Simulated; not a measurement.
# Te4Mo3: from the listed structure to its properties, part 2 of 3

This session takes Te4Mo3 and sets out to find the equilibrium cell and see whether it has a gap, which orbitals make up the states near it and how charge is shared.

DFT r2SCAN, scalar-relativistic, plane waves, PAW. Earlier steps stand in the parts before.

## (4) Second relaxation

The input, input.yaml:

```yaml
crystal:
  lattice:
    - [5.1869472657, 2.9946854001, 3.972531273]
    - [-5.1869472657, 2.9946854001, 3.972531273]
    - [0.0, -5.9893708003, 3.9725312729]
  atoms:
    - { symbol: Te, position: [0.285150633, 0.285150633, 0.285150633] }
    - { symbol: Te, position: [0.714849367, 0.714849367, 0.714849367] }
    - { symbol: Te, position: [0.884208944, 0.6175056589, 0.2368601284] }
    - { symbol: Te, position: [0.2368601284, 0.884208944, 0.6175056589] }
    - { symbol: Te, position: [0.6175056589, 0.2368601284, 0.884208944] }
    - { symbol: Te, position: [0.115791056, 0.3824943411, 0.7631398716] }
    - { symbol: Te, position: [0.7631398716, 0.115791056, 0.3824943411] }
    - { symbol: Te, position: [0.3824943411, 0.7631398716, 0.115791056] }
    - { symbol: Mo, position: [0.9533695958, 0.2500101635, 0.081751789] }
    - { symbol: Mo, position: [0.081751789, 0.9533695958, 0.2500101635] }
    - { symbol: Mo, position: [0.2500101635, 0.081751789, 0.9533695958] }
    - { symbol: Mo, position: [0.0466304042, 0.7499898365, 0.918248211] }
    - { symbol: Mo, position: [0.918248211, 0.0466304042, 0.7499898365] }
    - { symbol: Mo, position: [0.7499898365, 0.918248211, 0.0466304042] }
basis:
  ecutwfc: 500
kpoints:
  mp_grid: { grid: [6, 6, 6] }
hamiltonian:
  xc: r2scan
scf:
  occupations: { method: gaussian, width: 0.1 }
output:
  forces: true
  stress: true
  eigenvalues: true
  write_density: true
  write_potential: true
  elf: true
  volumetric_format: npy
relax:
  adjacent_minimum: "off"
  f_tol: 0.005
  max_steps: 80
  cell: { stress_tol: 0.05 }
```

On the command line:

```
$ dft run input.yaml --threads 8 --pin off --max-ram 22528MiB --backend cpu --events-out ev --progress --plain --runs-dir out
```

The log of the run:

```text
Warning: RAYON_NUM_THREADS=8 ignored (pool sized by the plan → 8); use --threads N
Engine: dft, aarch64-unknown-linux-gnu
Pseudopotentials: kind: paw
Pseudopotential: Te, paw, valence charge 16, recommended cutoff 500 eV (meta_gga), Te.paw
Pseudopotential: Mo, paw, valence charge 14, recommended cutoff 500 eV (meta_gga), Mo.paw
Functional definition: r2SCAN
  parameter k0 = 0.174
  parameter k1 = 0.065
  parameter a1 = 4.9479
  exchange = r2scan_x(k0 = k0, k1 = k1, a1 = a1)
  correlation = r2scan_c
Crystal: 14 atoms, lattice volume = 370.239 Å³
Basis set: ecut = 500 eV, 9363 PW (Γ), exchange–correlation on 216×216×216 points (64 copies of the dense FFT grid, shifted against one another)
Bands: 128, of which v1, the nominal top of the filled ones, is band 106 counted from 1 (105 counted from 0)
Symmetry: 6 space group operations
Space group: R-3 (ITA 148), of the structure as read, at distance tolerance 7.2e-5 Å
k-points: 40 of 216
Non-local potential: Te, projectors of the file, l = 0: 2, l = 1: 2, l = 2: 2, l = 3: 2
Non-local potential: Mo, projectors of the file, l = 0: 3, l = 1: 2, l = 2: 2, l = 3: 1
PAW form: soft (Blöchl's): semilocal exchange-correlation on the pseudo side does not see the compensation charge
PAW frozen core: Te, regenerated for the run's functional (the file was generated under x = pbe(κ = 0.804, μ = 0.2195149727645171), c = pbe(β = 0.06672455060314922))
PAW frozen core: Mo, regenerated for the run's functional (the file was generated under x = pbe(κ = 0.804, μ = 0.2195149727645171), c = pbe(β = 0.06672455060314922))
PAW one-centre angular grid: Te, 590 points (default); XC on 160 Gauss nodes
PAW one-centre angular grid: Mo, 590 points (default); XC on 160 Gauss nodes
Initial density: superposition of atomic densities (neutral atoms: chi_scale 0, normalization atom), corrected by the library's trained network
Initial wavefunctions: pseudopotential atomic-orbital guess
Functional: x = r2scan, c = r2scan; τ floored in thin density (d = 2e-4 eV/Å³)
SCF iter   1: F=—  HF=-85768.293616 eV  |F-HF|=—  |Δ(HF+E_count)|=         —  Δρ=8.45e-3  dr2=3.25e-1  dr2_τ=1.54e-1  ethr=1.77e-3  ⟨swp⟩=6.0  Hψ=18979  notcnv=0  defer=5
preconditioner: auto → LDOS  [metal: Δε(μ)=0.024 eV  Ē_g=7.071 eV  σ=0.100 eV  W_gap=0.13  n_scr=86 (ndim 8)  ℏωp=17.7 eV  f_vac=0.075  D(μ)=3.96/eV (n_scr^D=18)  β→1.0]
SCF iter   2: F=—  HF=-85768.455911 eV  |F-HF|=—  |Δ(HF+E_count)|=   1.62e-1  Δρ=5.87e-3  dr2=2.59e-1  dr2_τ=3.53e-2  ethr=1.53e-4  ⟨swp⟩=2.0  Hψ=9726  notcnv=0  defer=566
SCF iter   3: F=—  HF=-85768.407608 eV  |F-HF|=—  |Δ(HF+E_count)|=   4.83e-2  Δρ=1.17e-3  dr2=5.62e-3  dr2_τ=5.08e-4  ethr=1.22e-4  ⟨swp⟩=2.0  Hψ=6960  notcnv=0  defer=566
SCF iter   4: F=—  HF=-85768.408338 eV  |F-HF|=—  |Δ(HF+E_count)|=   7.30e-4  Δρ=3.42e-4  dr2=7.34e-4  dr2_τ=4.81e-5  ethr=2.65e-6  ⟨swp⟩=2.0  Hψ=7221  notcnv=0  defer=566
SCF iter   5: F=—  HF=-85768.408232 eV  |F-HF|=—  |Δ(HF+E_count)|=   1.06e-4  Δρ=7.60e-5  dr2=4.26e-5  dr2_τ=3.17e-6  ethr=3.46e-7  ⟨swp⟩=2.0  Hψ=7360  notcnv=0  defer=566
SCF iter   6: F=—  HF=-85768.408660 eV  |F-HF|=—  |Δ(HF+E_count)|=   4.28e-4  Δρ=2.35e-5  dr2=2.30e-6  dr2_τ=1.16e-7  ethr=2.01e-8  ⟨swp⟩=2.9  Hψ=10159  notcnv=0  defer=566
SCF iter   7: F=—  HF=-85768.408661 eV  |F-HF|=—  |Δ(HF+E_count)|=   9.29e-7  Δρ=9.17e-6  dr2=3.59e-7  dr2_τ=2.33e-8  ethr=1.08e-9  ⟨swp⟩=2.0  Hψ=7045  notcnv=0  defer=566
SCF iter   8: F=-85768.408661 eV  HF=-85768.408661 eV  |F-HF|=2.01e-8  |Δ(HF+E_count)|=   7.94e-8  Δρ=2.82e-6  dr2=1.40e-8  dr2_τ=1.30e-9  ethr=4.72e-11  ⟨swp⟩=15.8  Hψ=38559  notcnv=0
SCF 1 converged in 8 iterations: F = -85768.408661 eV  dr2 = 1.40e-8
relax step   1: F+E_penalty+E_count = -85768.40866133 eV  Δ(F+E_penalty+E_count) = +0.000e0 eV  max|allowed force component| = 1.425e-2 eV/Å  Δτ_max = 0.0000 Å  P = +0.006 GPa  Ω = 370.239 Å³  (8 SCF iters, dr2 threshold 1.00e-7 eV, accepted)
[... 14 lines left out ...]
relax step   2: F+E_penalty+E_count = -85768.40879250 eV  Δ(F+E_penalty+E_count) = -1.312e-4 eV  max|allowed force component| = 1.212e-2 eV/Å  Δτ_max = 0.0056 Å  P = -0.026 GPa  Ω = 369.605 Å³  energy of the carried Pulay correction = +1.309e-4 eV  (7 SCF iters, dr2 threshold 1.27e-8 eV, accepted)
[... 12 lines left out ...]
relax step   3: F+E_penalty+E_count = -85768.40883192 eV  Δ(F+E_penalty+E_count) = -3.941e-5 eV  max|allowed force component| = 3.788e-4 eV/Å  Δτ_max = 0.0027 Å  P = -0.000 GPa  Ω = 369.924 Å³  energy of the carried Pulay correction = +6.488e-5 eV  (7 SCF iters, dr2 threshold 9.18e-9 eV, accepted)
[... 10 lines left out ...]
relax step   4: F+E_penalty+E_count = -85768.40875914 eV  Δ(F+E_penalty+E_count) = +7.278e-5 eV  max|allowed force component| = 3.769e-4 eV/Å  Δτ_max = 0.0000 Å  P = -0.000 GPa  Ω = 369.924 Å³  stress off target by 6.17e-4 GPa  SCF on the basis re-selected at this cell (its energy is not comparable with the rows above)  (5 SCF iters)
basis re-selected at this cell: Δ(F+E_penalty+E_count) = +7.278e-5 eV, ΔP = -0.000 GPa vs the last step (what re-selecting the basis moved, of the pressure what is left beyond the Pulay correction that the steps carried, after the strain that the cell walked since its last selection, with what the two solves' SCF thresholds leave and, on support functions, any second-order correction that the steps lacked; it is no measure of the basis error at this ecutwfc). This SCF's stress stands 6.17e-4 GPa from its target on what of the cell is left free (relax.cell.stress_tol is 5.00e-2 GPa) and its largest allowed force component is 3.77e-4 eV/Å (relax.f_tol is 5.00e-3 eV/Å): within both
SCF converged after 5 iterations
Free energy (F): -85768.408759 eV
Harris-Foulkes:  -85768.408759 eV  (|F-HF|=1.16e-10)
Internal energy: -85768.387464 eV  (E = F + TS)
E sigma→0 (E₀):  -85768.398111 eV
Entropy (-TS):   -0.021295 eV (-1.521 meV/atom)
Fermi energy:    11.038749 eV
--- Per-component energies (eV) ---
  E_band       = -3040.886971
  E_kinetic    = 4091.791330
  E_local      = -21133.028949  (includes V_loc(G=0)·N_el)
  E_nonlocal   = -1619.565033
  E_hartree    = 10951.278662
  E_xc         = -1992.762828
  E_vxc        = -2430.404069  (∫ρ·V_xc dr)
  E_paw        = -56801.322200  (= ΣΔE_a)
  E_vpaw       = -4008.219715  (= ΣTr[D̂ρ^β])
  E_aug_tail   = -0.000298  (compensation charges beyond the density's cutoff)
  E_vtau       = 155.983038  (kinetic-family band-sum trace: ∫τ·v_τ [+ j·A + Jᵃ·Aᵃ] dr)
  E_ewald      = -19265.729770
  E_core_change = 0.951622  (= ΣΔE_core)
  E_smearing   = -0.021295  (= −TS)
  E_closure    = 0.000000  (closes the sum)
  Σ components = -85768.408759   (vs F -85768.408759, Δ=0.00e0)
--- Forces (eV/Å), atoms counted from 1 ---
  atom   1  Te    -0.00000000     0.00000000    -0.00026583
  atom   2  Te     0.00000000    -0.00000000     0.00026583
  atom   3  Te     0.00002554    -0.00003842    -0.00006391
  atom   4  Te     0.00002050     0.00004133    -0.00006391
  atom   5  Te    -0.00004605    -0.00000291    -0.00006391
  atom   6  Te    -0.00002554     0.00003842     0.00006391
  atom   7  Te    -0.00002050    -0.00004133     0.00006391
  atom   8  Te     0.00004605     0.00000291     0.00006391
  atom   9  Mo    -0.00037688    -0.00003941    -0.00000886
  atom  10  Mo     0.00022257    -0.00030668    -0.00000886
  atom  11  Mo     0.00015431     0.00034609    -0.00000886
  atom  12  Mo     0.00037688     0.00003941     0.00000886
  atom  13  Mo    -0.00022257     0.00030668     0.00000886
  atom  14  Mo    -0.00015431    -0.00034609     0.00000886
  max |Σ_I F_I| component: 3.52e-18 eV/Å
--- Stress (GPa, compression-positive) ---
        0.000010      -0.000000      -0.000000
        0.000000       0.000010       0.000000
       -0.000000       0.000000      -0.000617
  P = ⅓ Tr σ = -0.0002 GPa (-0.002 kbar)
--- Band table (eV; the first three rows and the last of 40) ---
  k-point 0: bands = ["-51.5568", "-51.4370", "-51.4080", "-51.4080", "-51.3496", "-51.3496", "-26.3707", "-26.3706", "-26.3706", "-26.3649", "-26.3646", "-26.3646", "-26.3551", "-26.3540", "-26.3519", "-26.3519", "-26.3506", "-26.3506", "-26.3505", "-26.3427", "-26.3427", "-26.3407", "-26.3402", "-26.3402", "-26.3031", "-26.3031", "-26.3014", "-26.3008", "-26.3008", "-26.3002", "-26.2945", "-26.2945", "-26.2932", "-26.2932", "-26.2921", "-26.2921", "-26.2622", "-26.2622", "-26.2622", "-26.2622", "-26.2453", "-26.2453", "-26.2443", "-26.2443", "-26.2421", "-26.2418", "-25.3621", "-25.2074", "-25.1485", "-25.1453", "-25.1453", "-25.1297", "-25.1297", "-24.7790", "-24.7790", "-24.7177", "-24.5383", "-24.5383", "-24.5291", "-24.5207", "-24.4477", "-24.4477", "-24.4434", "-24.4434", "-1.6382", "-0.3025", "-0.3025", "-0.1794", "-0.0431", "-0.0085", "-0.0085", "0.3235", "5.9025", "5.9025", "6.0810", "6.4789", "6.4789", "6.5744", "6.9786", "7.0983", "7.1680", "7.1680", "7.5642", "7.5642", "7.6479", "7.9855", "7.9855", "8.2644", "8.7292", "8.7292", "9.1824", "9.2972", "9.2972", "9.3247", "9.5382", "9.6022", "9.6022", "9.6965", "9.6965", "9.9520", "10.1174", "10.1174", "10.4525", "10.8457", "10.8457", "10.9310", "11.5767", "11.5767", "12.8142", "12.8142", "12.9441", "12.9441", "13.2445", "13.2943", "13.7459", "13.8819", "13.8819", "14.1475", "14.1475", "14.3142", "14.3935", "14.3935", "14.4243", "14.8347", "14.8347", "15.7048", "15.7515", "17.0119"]
[... 3 lines left out ...]
--- Relaxed structure (3 steps of the walk, 3 accepted, 1 SCFs on fresh bases) ---
  F+E_penalty+E_count = -85768.40875914 eV   max|allowed force component| = 3.769e-4 eV/Å   (the final SCF, on the basis selected at the relaxed cell)
  cell:  # Å, volume = 369.9244 Å³
    - [5.185890411258576, 2.9940752248892806, 3.9707792149397854]
    - [-5.185890411258576, 2.9940752248892806, 3.9707792149397854]
    - [5.171009419485972e-20, -5.988150449894836, 3.9707792148521106]
  atoms:
    - { symbol: Te, position: [0.2853890225077634, 0.2853890225077634, 0.28538902250776343] }
    - { symbol: Te, position: [0.7146109774922365, 0.7146109774922365, 0.7146109774922367] }
    - { symbol: Te, position: [0.8843250217791015, 0.6174709365491187, 0.23704578446026087] }
    - { symbol: Te, position: [0.23704578446026087, 0.8843250217791017, 0.6174709365491188] }
    - { symbol: Te, position: [0.6174709365491186, 0.2370457844602607, 0.8843250217791017] }
    - { symbol: Te, position: [0.11567497822089845, 0.38252906345088133, 0.7629542155397392] }
    - { symbol: Te, position: [0.7629542155397391, 0.1156749782208984, 0.3825290634508814] }
    - { symbol: Te, position: [0.38252906345088133, 0.7629542155397392, 0.11567497822089845] }
    - { symbol: Mo, position: [0.9535103557046262, 0.25018349078253643, 0.08185510738890645] }
    - { symbol: Mo, position: [0.0818551073889065, 0.9535103557046262, 0.25018349078253643] }
    - { symbol: Mo, position: [0.2501834907825363, 0.08185510738890633, 0.9535103557046263] }
    - { symbol: Mo, position: [0.04648964429537383, 0.7498165092174635, 0.9181448926110936] }
    - { symbol: Mo, position: [0.9181448926110934, 0.04648964429537383, 0.7498165092174636] }
    - { symbol: Mo, position: [0.7498165092174633, 0.9181448926110936, 0.04648964429537383] }
```

Wall time 3.3 min (8 threads of Arm Neoverse V1, shared host); peak memory 4.2 GiB.

Step by step:

| step | E - E(step 1) (eV/cell) | largest force component (eV/Å) | pressure (GPa) | volume (Å³) |
| --- | --- | --- | --- | --- |
| 1 | 0.0000 | 0.0142 | 0.01 | 370.24 |
| 2 | -0.0001 | 0.0121 | -0.03 | 369.61 |
| 3 | -0.0002 | 0.0004 | 0.00 | 369.92 |
| 4 | -0.0001 | 0.0004 | 0.00 | 369.92 |

Step 1 is the start. Step 4 repeats the geometry before it on a plane-wave basis chosen anew for that cell, so its energy need not be comparable with the rows above.

|  | before | after | change |
| --- | --- | --- | --- |
| a (Å) | 7.187 | 7.185 | 0.0 % |
| b (Å) | 7.187 | 7.185 | 0.0 % |
| c (Å) | 7.187 | 7.185 | 0.0 % |
| volume (Å³/atom) | 26.45 | 26.42 | -0.1 % |
| shortest distance (Å) | 2.673 | 2.673 | 0.0 % |
| space group (0.01 Å) | R-3 | R-3 | same |

Forces and stress were held to the start's 6 operations: a distortion of lower symmetry was not tested.

Density in a lattice plane of the grid's cell (edges 7.19 and 7.19 Å, at 0.237 of the third edge), which holds Te and Mo.

Values in e/Å³, 12 rows by 12 columns:
```
 0.36  0.33  0.34  0.37  0.22  0.24  0.82 10.67  8.59  0.66  0.30  0.37
 0.35  0.46  0.44  0.28  0.14  0.20  0.75  8.05  5.62  0.56  0.23  0.25
 0.42  0.58  0.47  0.21  0.08  0.09  0.28  0.59  0.53  0.25  0.16  0.25
 0.29  0.36  0.26  0.11  0.04  0.03  0.06  0.11  0.12  0.09  0.10  0.17
 0.11  0.11  0.09  0.05  0.03  0.02  0.02  0.03  0.06  0.10  0.11  0.10
 0.05  0.04  0.07  0.10  0.09  0.05  0.03  0.05  0.17  0.34  0.28  0.12
 0.07  0.08  0.22  0.49  0.48  0.20  0.06  0.10  0.39  0.87  0.57  0.20
 0.11  0.19  0.59  4.83  3.81  0.48  0.11  0.11  0.35  0.69  0.53  0.23
 0.26  0.31  0.74  6.96  4.82  0.49  0.10  0.06  0.15  0.28  0.32  0.29
 2.65  0.46  0.46  0.74  0.64  0.25  0.07  0.04  0.08  0.15  0.44  2.70
 6.17  0.83  0.31  0.33  0.27  0.14  0.11  0.16  0.20  0.22  1.14  6.44
 2.61  0.49  0.32  0.36  0.24  0.17  0.34  0.78  0.78  0.45  0.55  3.34
```
Columns run along the first of these edges and rows up along the second, over one cell in 12 and 12 even steps from the bottom left corner. Atoms in the plane (fractional): Te at (0.62, 0.88), Mo at (0.95, 0.08).

ELF in the same plane.

Values, 12 rows by 12 columns:
```
0.23 0.40 0.28 0.19 0.15 0.49 0.51 0.02 0.04 0.47 0.33 0.25
0.47 0.49 0.52 0.43 0.20 0.51 0.53 0.06 0.13 0.50 0.36 0.33
0.53 0.50 0.52 0.54 0.17 0.28 0.69 0.58 0.59 0.62 0.17 0.25
0.62 0.62 0.54 0.35 0.07 0.05 0.41 0.61 0.48 0.21 0.11 0.27
0.32 0.41 0.22 0.06 0.03 0.01 0.02 0.04 0.12 0.31 0.29 0.17
0.07 0.04 0.10 0.36 0.51 0.30 0.03 0.25 0.69 0.66 0.65 0.39
0.12 0.18 0.60 0.57 0.61 0.71 0.13 0.47 0.69 0.54 0.55 0.57
0.21 0.50 0.49 0.18 0.25 0.61 0.30 0.34 0.67 0.54 0.60 0.59
0.15 0.48 0.45 0.09 0.17 0.56 0.34 0.09 0.49 0.61 0.56 0.19
0.67 0.16 0.53 0.45 0.53 0.65 0.15 0.04 0.10 0.20 0.20 0.66
0.66 0.31 0.40 0.43 0.49 0.32 0.24 0.47 0.55 0.31 0.43 0.57
0.64 0.28 0.30 0.17 0.16 0.28 0.61 0.45 0.46 0.60 0.17 0.72
```
Columns run along the first of these edges and rows up along the second, over one cell in 12 and 12 even steps from the bottom left corner. Atoms in the plane (fractional): Te at (0.62, 0.88), Mo at (0.95, 0.08).

Both are smooth fields of the valence electrons: close to the nuclei they are not physical.

Outside the cores ELF peaks at 0.80 beside Te, off the lines to its neighbours, 1.4 Å from Te; 0.67 on the Te–Mo line, 1.3 Å from Te.

(Part 2 of 3 ends here.)
